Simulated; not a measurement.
# MoRh: structure and electronic properties, part 2 of 3

The task, for MoRh: relax cell and atoms and see whether it has a gap, which orbitals make up the states near it and how charge is shared.

DFT r2SCAN, scalar-relativistic, plane waves, PAW. Earlier steps stand in the parts before.

## Step 4: The relaxation

Input file input.yaml:

```yaml
crystal:
  lattice:
    - [2.7567585942, 0.0, 0.0]
    - [-1.3783792971, 2.3874229747, 0.0]
    - [0.0, 0.0, 4.4127445124]
  atoms:
    - { symbol: Mo, position: [0.0, 0.0, 0.5] }
    - { symbol: Rh, position: [0.3333333333, 0.6666666667, 0.0] }
basis:
  ecutwfc: 500
kpoints:
  mp_grid: { grid: [18, 18, 10] }
hamiltonian:
  xc: r2scan
scf:
  occupations: { method: gaussian, width: 0.1 }
output:
  forces: true
  stress: true
  eigenvalues: true
relax:
  adjacent_minimum: "off"
  f_tol: 0.005
  max_steps: 80
  cell: { stress_tol: 0.05 }
```

Run with:

```console
dft run input.yaml --threads 1 --pin off --max-ram 2560MiB --backend cpu --events-out ev --progress --plain --runs-dir out
```

The log of the run:

```text
Warning: RAYON_NUM_THREADS=1 ignored (pool sized by the plan → 1); use --threads N
Engine: dft, x86_64-unknown-linux-gnu
Pseudopotentials: kind: paw
Pseudopotential: Mo, paw, valence charge 14, recommended cutoff 500 eV (meta_gga), Mo.paw
Pseudopotential: Rh, paw, valence charge 17, recommended cutoff 500 eV (meta_gga), Rh.paw
Functional definition: r2SCAN
  parameter k0 = 0.174
  parameter k1 = 0.065
  parameter a1 = 4.9479
  exchange = r2scan_x(k0 = k0, k1 = k1, a1 = a1)
  correlation = r2scan_c
Crystal: 2 atoms, lattice volume = 29.043 Å³
Basis set: ecut = 500 eV, 713 PW (Γ), exchange–correlation on 96×96×144 points (64 copies of the dense FFT grid, shifted against one another)
Bands: 20, of which v1, the nominal top of the filled ones, is band 16 counted from 1 (15 counted from 0)
Symmetry: 12 space group operations
Space group: P-6m2 (ITA 187), of the structure as read, at distance tolerance 3.1e-5 Å
k-points: 222 of 3240 (time reversal used)
Non-local potential: Mo, projectors of the file, l = 0: 3, l = 1: 2, l = 2: 2, l = 3: 1
Non-local potential: Rh, projectors of the file, l = 0: 3, l = 1: 2, l = 2: 2, l = 3: 1
PAW form: soft (Blöchl's): semilocal exchange-correlation on the pseudo side does not see the compensation charge
PAW frozen core: Mo, regenerated for the run's functional (the file was generated under x = pbe(κ = 0.804, μ = 0.2195149727645171), c = pbe(β = 0.06672455060314922))
PAW frozen core: Rh, regenerated for the run's functional (the file was generated under x = pbe(κ = 0.804, μ = 0.2195149727645171), c = pbe(β = 0.06672455060314922))
PAW one-centre angular grid: Mo, 590 points (default); XC on 160 Gauss nodes
PAW one-centre angular grid: Rh, 590 points (default); XC on 160 Gauss nodes
Initial density: superposition of atomic densities (neutral atoms: chi_scale 0, normalization atom), corrected by the library's trained network
Initial wavefunctions: pseudopotential atomic-orbital guess
Functional: x = r2scan, c = r2scan; τ floored in thin density (d = 2e-4 eV/Å³)
SCF iter   1: F=—  HF=-11383.055521 eV  |F-HF|=—  |Δ(HF+E_count)|=         —  Δρ=2.64e-2  dr2=4.10e-1  dr2_τ=3.97e-2  ethr=1.77e-3  ⟨swp⟩=5.1  Hψ=18840  notcnv=0
preconditioner: auto → none  [metal: Δε(μ)=0.004 eV  Ē_g=6.360 eV  σ=0.100 eV  W_gap=0.03  n_scr=8 (ndim 8)  ℏωp=26.7 eV  f_vac=0.000  D(μ)=1.80/eV (n_scr^D=22)  sad-step TF]
SCF iter   2: F=—  HF=-11383.043486 eV  |F-HF|=—  |Δ(HF+E_count)|=   1.20e-2  Δρ=1.86e-2  dr2=1.35e-1  dr2_τ=3.37e-2  ethr=1.32e-3  ⟨swp⟩=2.0  Hψ=7064  notcnv=0  defer=67
SCF iter   3: F=—  HF=-11383.038578 eV  |F-HF|=—  |Δ(HF+E_count)|=   4.91e-3  Δρ=5.29e-3  dr2=2.52e-3  dr2_τ=2.30e-4  ethr=4.34e-4  ⟨swp⟩=1.9  Hψ=4948  notcnv=0  defer=69
SCF iter   4: F=—  HF=-11383.040395 eV  |F-HF|=—  |Δ(HF+E_count)|=   1.82e-3  Δρ=1.44e-3  dr2=4.43e-4  dr2_τ=8.47e-5  ethr=8.12e-6  ⟨swp⟩=2.1  Hψ=6353  notcnv=0  defer=69
SCF iter   5: F=—  HF=-11383.040542 eV  |F-HF|=—  |Δ(HF+E_count)|=   1.47e-4  Δρ=4.53e-4  dr2=9.74e-5  dr2_τ=4.02e-6  ethr=1.43e-6  ⟨swp⟩=2.0  Hψ=6090  notcnv=0  defer=69
SCF iter   6: F=—  HF=-11383.040540 eV  |F-HF|=—  |Δ(HF+E_count)|=   1.75e-6  Δρ=1.24e-4  dr2=5.78e-6  dr2_τ=5.19e-7  ethr=3.14e-7  ⟨swp⟩=1.0  Hψ=4379  notcnv=0  defer=69
SCF iter   7: F=—  HF=-11383.040541 eV  |F-HF|=—  |Δ(HF+E_count)|=   6.16e-7  Δρ=4.99e-5  dr2=8.79e-7  dr2_τ=1.63e-8  ethr=1.86e-8  ⟨swp⟩=1.0  Hψ=4377  notcnv=0  defer=69
SCF iter   8: F=-11383.040541 eV  HF=-11383.040541 eV  |F-HF|=1.72e-8  |Δ(HF+E_count)|=   1.61e-7  Δρ=7.28e-6  dr2=2.67e-8  dr2_τ=4.10e-10  ethr=3.23e-10  ⟨swp⟩=4.3  Hψ=18402  notcnv=0
SCF 1 converged in 8 iterations: F = -11383.040541 eV  dr2 = 2.67e-8
relax step   1: F+E_penalty+E_count = -11383.04054124 eV  Δ(F+E_penalty+E_count) = +0.000e0 eV  max|allowed force component| = 2.313e-17 eV/Å  Δτ_max = 0.0000 Å  P = +0.174 GPa  Ω = 29.043 Å³  (8 SCF iters, dr2 threshold 1.00e-7 eV, accepted)
Crystal: 2 atoms, lattice volume = 29.092 Å³
Basis set: ecut = 500 eV, 725 PW (Γ), exchange–correlation on 96×96×144 points (64 copies of the dense FFT grid, shifted against one another)
Initial density: handed on by an earlier stage of this run
Initial wavefunctions: those handed on with the density
iter 1 solved again at ethr=2.16e-6 eV; its pass at ethr=3.10e-3 eV (dr2=6.69e-4 eV) is discarded
SCF iter   1: F=—  HF=-11383.040077 eV  |F-HF|=—  |Δ(HF+E_count)|=         —  Δρ=1.21e-3  dr2=6.50e-4  dr2_τ=5.67e-4  ethr=2.16e-6  ⟨swp⟩=2.0  Hψ=22535  notcnv=0
preconditioner: auto → none  [metal: Δε(μ)=0.008 eV  Ē_g=6.243 eV  σ=0.100 eV  W_gap=0.04  n_scr=8 (ndim 8)  ℏωp=26.7 eV  f_vac=0.000  D(μ)=2.19/eV (n_scr^D=22)]
SCF iter   2: F=—  HF=-11383.041733 eV  |F-HF|=—  |Δ(HF+E_count)|=   1.66e-3  Δρ=4.66e-3  dr2=1.45e-2  dr2_τ=6.94e-4  ethr=2.10e-6  ⟨swp⟩=2.0  Hψ=7240  notcnv=0  recentre
SCF iter   3: F=—  HF=-11383.040604 eV  |F-HF|=—  |Δ(HF+E_count)|=   1.13e-3  Δρ=4.81e-4  dr2=7.13e-5  dr2_τ=2.08e-6  ethr=2.10e-6  ⟨swp⟩=2.0  Hψ=6135  notcnv=0
SCF iter   4: F=—  HF=-11383.040601 eV  |F-HF|=—  |Δ(HF+E_count)|=   2.89e-6  Δρ=1.62e-4  dr2=2.42e-6  dr2_τ=4.15e-7  ethr=2.30e-7  ⟨swp⟩=1.0  Hψ=4440  notcnv=0
SCF iter   5: F=—  HF=-11383.040602 eV  |F-HF|=—  |Δ(HF+E_count)|=   1.24e-6  Δρ=5.12e-5  dr2=4.13e-7  dr2_τ=3.59e-8  ethr=7.82e-9  ⟨swp⟩=2.3  Hψ=7915  notcnv=0
SCF iter   6: F=-11383.040602 eV  HF=-11383.040602 eV  |F-HF|=2.43e-9  |Δ(HF+E_count)|=   1.12e-7  Δρ=1.25e-5  dr2=2.62e-8  dr2_τ=6.89e-9  ethr=6.45e-10  ⟨swp⟩=4.7  Hψ=16086  notcnv=0
SCF 2 converged in 6 iterations: F = -11383.040602 eV  dr2 = 2.62e-8
relax step   2: F+E_penalty+E_count = -11383.04060208 eV  Δ(F+E_penalty+E_count) = -6.084e-5 eV  max|allowed force component| = 1.503e-17 eV/Å  Δτ_max = 0.0000 Å  P = -0.270 GPa  Ω = 29.092 Å³  energy of the carried Pulay correction = -1.606e-5 eV  (6 SCF iters, dr2 threshold 2.00e-7 eV, accepted)
Crystal: 2 atoms, lattice volume = 29.049 Å³
iter 1 solved again at ethr=6.40e-7 eV; its pass at ethr=3.10e-3 eV (dr2=1.98e-4 eV) is discarded
SCF iter   1: F=—  HF=-11383.040522 eV  |F-HF|=—  |Δ(HF+E_count)|=         —  Δρ=5.91e-4  dr2=1.96e-4  dr2_τ=1.25e-4  ethr=6.40e-7  ⟨swp⟩=2.2  Hψ=22663  notcnv=0
preconditioner: auto → none  [metal: Δε(μ)=0.009 eV  Ē_g=6.255 eV  σ=0.100 eV  W_gap=0.05  n_scr=8 (ndim 8)  ℏωp=26.7 eV  f_vac=0.000  D(μ)=2.22/eV (n_scr^D=22)]
SCF iter   2: F=—  HF=-11383.041023 eV  |F-HF|=—  |Δ(HF+E_count)|=   5.01e-4  Δρ=2.66e-3  dr2=4.63e-3  dr2_τ=2.24e-4  ethr=6.32e-7  ⟨swp⟩=2.0  Hψ=7330  notcnv=0  recentre
SCF iter   3: F=—  HF=-11383.040653 eV  |F-HF|=—  |Δ(HF+E_count)|=   3.70e-4  Δρ=8.66e-5  dr2=1.21e-6  dr2_τ=2.04e-7  ethr=6.32e-7  ⟨swp⟩=2.0  Hψ=6129  notcnv=0
SCF iter   4: F=—  HF=-11383.040654 eV  |F-HF|=—  |Δ(HF+E_count)|=   2.16e-7  Δρ=4.79e-5  dr2=2.21e-7  dr2_τ=5.66e-8  ethr=6.45e-10  ⟨swp⟩=6.1  Hψ=19772  notcnv=0
SCF iter   5: F=-11383.040654 eV  HF=-11383.040654 eV  |F-HF|=5.34e-8  |Δ(HF+E_count)|=   2.50e-7  Δρ=1.69e-5  dr2=8.63e-8  dr2_τ=7.12e-9  ethr=6.45e-10  ⟨swp⟩=4.3  Hψ=15002  notcnv=0
SCF 3 converged in 5 iterations: F = -11383.040654 eV  dr2 = 8.63e-8
relax step   3: F+E_penalty+E_count = -11383.04065383 eV  Δ(F+E_penalty+E_count) = -5.174e-5 eV  max|allowed force component| = 1.735e-17 eV/Å  Δτ_max = 0.0000 Å  P = +0.139 GPa  Ω = 29.049 Å³  energy of the carried Pulay correction = -7.977e-8 eV  (5 SCF iters, dr2 threshold 2.00e-7 eV, accepted)
Crystal: 2 atoms, lattice volume = 29.064 Å³
iter 1 solved again at ethr=2.11e-8 eV; its pass at ethr=3.10e-3 eV (dr2=6.53e-6 eV) is discarded
SCF iter   1: F=—  HF=-11383.040638 eV  |F-HF|=—  |Δ(HF+E_count)|=         —  Δρ=1.20e-4  dr2=6.83e-6  dr2_τ=1.73e-5  ethr=2.11e-8  ⟨swp⟩=2.0  Hψ=22681  notcnv=0
preconditioner: auto → none  [metal: Δε(μ)=0.008 eV  Ē_g=6.251 eV  σ=0.100 eV  W_gap=0.05  n_scr=8 (ndim 8)  ℏωp=26.7 eV  f_vac=0.000  D(μ)=2.22/eV (n_scr^D=22)]
SCF iter   2: F=—  HF=-11383.040669 eV  |F-HF|=—  |Δ(HF+E_count)|=   3.15e-5  Δρ=5.14e-4  dr2=1.67e-4  dr2_τ=8.14e-6  ethr=2.11e-8  ⟨swp⟩=2.0  Hψ=7810  notcnv=0  recentre
SCF iter   3: F=—  HF=-11383.040656 eV  |F-HF|=—  |Δ(HF+E_count)|=   1.32e-5  Δρ=4.63e-5  dr2=3.24e-7  dr2_τ=2.95e-8  ethr=2.11e-8  ⟨swp⟩=2.0  Hψ=6131  notcnv=0
SCF iter   4: F=-11383.040656 eV  HF=-11383.040656 eV  |F-HF|=1.70e-8  |Δ(HF+E_count)|=   4.54e-9  Δρ=2.09e-5  dr2=4.38e-8  dr2_τ=7.94e-9  ethr=3.51e-10  ⟨swp⟩=4.9  Hψ=17313  notcnv=0
SCF 4 converged in 4 iterations: F = -11383.040656 eV  dr2 = 4.38e-8
relax step   4: F+E_penalty+E_count = -11383.04065609 eV  Δ(F+E_penalty+E_count) = -2.262e-6 eV  max|allowed force component| = 8.095e-18 eV/Å  Δτ_max = 0.0000 Å  P = -0.005 GPa  Ω = 29.064 Å³  energy of the carried Pulay correction = -5.939e-6 eV  (4 SCF iters, dr2 threshold 1.09e-7 eV, accepted)
Initial wavefunctions: pseudopotential atomic-orbital guess (no wavefunctions were taken with the density)
iter 1 solved again at ethr=6.91e-8 eV; its pass at ethr=3.10e-3 eV (dr2=2.14e-5 eV) is discarded
SCF iter   1: F=—  HF=-11383.040662 eV  |F-HF|=—  |Δ(HF+E_count)|=         —  Δρ=2.02e-5  dr2=3.93e-8  dr2_τ=1.40e-8  ethr=6.91e-8  ⟨swp⟩=3.6  Hψ=31102  notcnv=0
SCF iter   2: F=—  HF=-11383.040661 eV  |F-HF|=—  |Δ(HF+E_count)|=   8.69e-7  Δρ=1.71e-5  dr2=1.49e-7  dr2_τ=7.81e-9  ethr=1.27e-10  ⟨swp⟩=2.1  Hψ=7595  notcnv=0
SCF iter   3: F=—  HF=-11383.040662 eV  |F-HF|=—  |Δ(HF+E_count)|=   3.44e-8  Δρ=2.97e-5  dr2=5.36e-7  dr2_τ=2.68e-8  ethr=1.27e-10  ⟨swp⟩=2.0  Hψ=6200  notcnv=0  recentre
SCF iter   4: F=—  HF=-11383.040661 eV  |F-HF|=—  |Δ(HF+E_count)|=   3.61e-8  Δρ=2.25e-6  dr2=8.10e-10  dr2_τ=1.13e-10  ethr=1.27e-10  ⟨swp⟩=2.0  Hψ=6121  notcnv=0
SCF iter   5: F=—  HF=-11383.040661 eV  |F-HF|=—  |Δ(HF+E_count)|=  3.27e-11  Δρ=5.55e-7  dr2=7.00e-11  dr2_τ=2.06e-11  ethr=2.61e-12  ⟨swp⟩=1.6  Hψ=5755  notcnv=0
SCF iter   6: F=-11383.040661 eV  HF=-11383.040661 eV  |F-HF|=3.64e-12  |Δ(HF+E_count)|=  2.00e-11  Δρ=1.52e-7  dr2=3.88e-12  dr2_τ=4.51e-13  ethr=1.00e-12  ⟨swp⟩=5.4  Hψ=17755  notcnv=0
SCF 5 converged in 6 iterations: F = -11383.040661 eV  dr2 = 3.88e-12
relax step   5: F+E_penalty+E_count = -11383.04066149 eV  Δ(F+E_penalty+E_count) = -5.405e-6 eV  max|allowed force component| = 8.384e-18 eV/Å  Δτ_max = 0.0000 Å  P = -0.004 GPa  Ω = 29.064 Å³  stress off target by 1.33e-2 GPa  SCF on the basis re-selected at this cell (its energy is not comparable with the rows above)  (6 SCF iters)
basis re-selected at this cell: Δ(F+E_penalty+E_count) = -5.405e-6 eV, ΔP = +0.001 GPa vs the last step (what re-selecting the basis moved, of the pressure what is left beyond the Pulay correction that the steps carried, after the strain that the cell walked since its last selection, with what the two solves' SCF thresholds leave and, on support functions, any second-order correction that the steps lacked; it is no measure of the basis error at this ecutwfc). This SCF's stress stands 1.33e-2 GPa from its target on what of the cell is left free (relax.cell.stress_tol is 5.00e-2 GPa) and its largest allowed force component is 8.38e-18 eV/Å (relax.f_tol is 5.00e-3 eV/Å): within both
SCF converged after 6 iterations
Free energy (F): -11383.040661 eV
Harris-Foulkes:  -11383.040661 eV  (|F-HF|=3.64e-12)
Internal energy: -11383.029549 eV  (E = F + TS)
E sigma→0 (E₀):  -11383.035105 eV
Entropy (-TS):   -0.011113 eV (-5.556 meV/atom)
Fermi energy:    21.752108 eV
--- Per-component energies (eV) ---
  E_band       = -165.289679
  E_kinetic    = 1014.339028
  E_local      = -2410.230426  (includes V_loc(G=0)·N_el)
  E_nonlocal   = 497.210270
  E_hartree    = 842.714721
  E_xc         = -395.782279
  E_vxc        = -571.461382  (∫ρ·V_xc dr)
  E_paw        = -6821.288434  (= ΣΔE_a)
  E_vpaw       = -419.083596  (= ΣTr[D̂ρ^β])
  E_aug_tail   = 0.000650  (compensation charges beyond the density's cutoff)
  E_vtau       = 38.506305  (kinetic-family band-sum trace: ∫τ·v_τ [+ j·A + Jᵃ·Aᵃ] dr)
  E_ewald      = -4109.401915
  E_core_change = -0.591163  (= ΣΔE_core)
  E_smearing   = -0.011113  (= −TS)
  E_closure    = -0.000000  (closes the sum)
  Σ components = -11383.040661   (vs F -11383.040661, Δ=0.00e0)
--- Forces (eV/Å), atoms counted from 1 ---
  atom   1  Mo     0.00000000     0.00000000     0.00000000
  atom   2  Rh     0.00000000     0.00000000     0.00000000
  max |Σ_I F_I| component: 2.02e-17 eV/Å
--- Stress (GPa, compression-positive) ---
        0.000856      -0.000000       0.000000
       -0.000000       0.000856       0.000000
        0.000000       0.000000      -0.013295
  P = ⅓ Tr σ = -0.0039 GPa (-0.039 kbar)
--- Band table (eV; the first three rows and the last of 222) ---
  k-point 0: bands = ["-59.2566", "-41.1944", "-26.4467", "-26.0521", "-26.0521", "-14.5794", "-13.7725", "-13.7725", "13.9229", "15.8541", "19.0109", "19.0109", "19.7179", "20.2418", "20.2418", "21.1726", "21.1726", "23.1344", "24.4810", "24.4810"]
  k-point 1: bands = ["-59.2566", "-41.1947", "-26.4445", "-26.0521", "-26.0521", "-14.5848", "-13.7726", "-13.7726", "14.0365", "15.8894", "18.9846", "18.9846", "19.6511", "20.1809", "20.1809", "21.2806", "21.2806", "22.8013", "24.4885", "24.4885"]
  k-point 2: bands = ["-59.2566", "-41.1955", "-26.4389", "-26.0520", "-26.0520", "-14.5989", "-13.7729", "-13.7729", "14.3638", "15.9839", "18.9267", "18.9267", "19.4615", "20.0359", "20.0359", "21.5495", "21.5495", "21.9880", "24.4949", "24.4949"]
  k-point 221: bands = ["-59.1900", "-40.9492", "-26.3818", "-26.3714", "-26.3625", "-14.7015", "-14.6911", "-14.3733", "17.2797", "17.3202", "17.7993", "17.9187", "18.7110", "20.2629", "21.0808", "21.4096", "22.9667", "24.4925", "29.5181", "31.8347"]
--- Relaxed structure (4 steps of the walk, 4 accepted, 1 SCFs on fresh bases) ---
  F+E_penalty+E_count = -11383.04066149 eV   max|allowed force component| = 8.384e-18 eV/Å   (the final SCF, on the basis selected at the relaxed cell)
  cell:  # Å, volume = 29.0635 Å³
    - [2.759660101512482, 0.0, 0.0]
    - [-1.379830050756241, 2.389935753720152, 0.0]
    - [0.0, 0.0, 4.406630872845574]
  atoms:
    - { symbol: Mo, position: [-6.162975822039155e-33, -2.7755575615628926e-17, 0.5] }
    - { symbol: Rh, position: [0.3333333333333333, 0.6666666666666666, 0.0] }
```

It took 55 s on 1 thread of Intel Xeon 6975P-C (Granite Rapids), shared host; peak memory 0.7 GiB.

The steps of the relaxation:

```
step  energy from step 1 (eV/cell)  largest force component (eV/Å)  pressure (GPa)  volume (Å³)
   1                        0.0000                          0.0000            0.17        29.04
   2                       -0.0001                          0.0000           -0.27        29.09
   3                       -0.0001                          0.0000            0.14        29.05
   4                       -0.0001                          0.0000           -0.01        29.06
   5                       -0.0001                          0.0000            0.00        29.06
```

Step 1 is the start. Step 5 repeats the geometry before it on a plane-wave basis chosen anew for that cell, so its energy need not be comparable with the rows above.

|  | before | after | change |
| --- | --- | --- | --- |
| a (Å) | 2.757 | 2.760 | +0.1 % |
| b (Å) | 2.757 | 2.760 | +0.1 % |
| c (Å) | 4.413 | 4.407 | -0.1 % |
| volume (Å³/atom) | 14.52 | 14.53 | +0.1 % |
| shortest distance (Å) | 2.721 | 2.719 | -0.1 % |
| space group (0.01 Å) | P-6m2 | P-6m2 | same |

Forces and stress were held to the start's 12 operations: a distortion of lower symmetry was not tested.

## Step 5: The same system, input altered

Changes to input.yaml since step 4:

```diff
@@ -9,3 +9,3 @@
 basis:
-  ecutwfc: 500
+  ecutwfc: "20 eV"
 kpoints:
@@ -16,6 +16,7 @@
   occupations: { method: gaussian, width: 0.1 }
+  max_iter: 80
 output:
   forces: true
+  eigenvalues: true
   stress: true
-  eigenvalues: true
 relax:
```

Run with:

```console
dft run input.yaml --threads 1 --pin off --max-ram 2560MiB --backend cpu --events-out ev --progress --plain --runs-dir out
```

The log of the run:

```text
Error: inconsistent input (basis.ecutwfc, kpoints): the smallest per-k basis holds n_pw = 3 plane waves (k-point 0, counted from 0 among those solved) but the deck needs at least 17 band(s) per channel, and no run solves more bands than the smallest per-k basis has plane waves; raise basis.ecutwfc until the smallest per-k basis, which caps the automatic band count, holds at least 17 plane waves
```

Run time: 0.13 s. Hardware: 1 thread of Intel Xeon 6975P-C (Granite Rapids), shared host; peak memory 0.13 GiB.

## Step 6: Reading the log

The program refused the input before any cycle. The line that matters: «inconsistent input (basis.ecutwfc, kpoints): the smallest per-k basis holds n_pw = 3 plane waves (k-point 0, counted from 0 among those solved) but the deck needs at least 17 band(s) per channel ...»

In the input, basis.ecutwfc is 20 eV. The basis cutoff is far too low: the plane waves can't represent the orbitals near the cores. At this value the smallest basis holds 3 plane waves, fewer than the 17 bands to be solved.

Remedy: set basis.ecutwfc to 500.

(Part 2 of 3 ends here.)
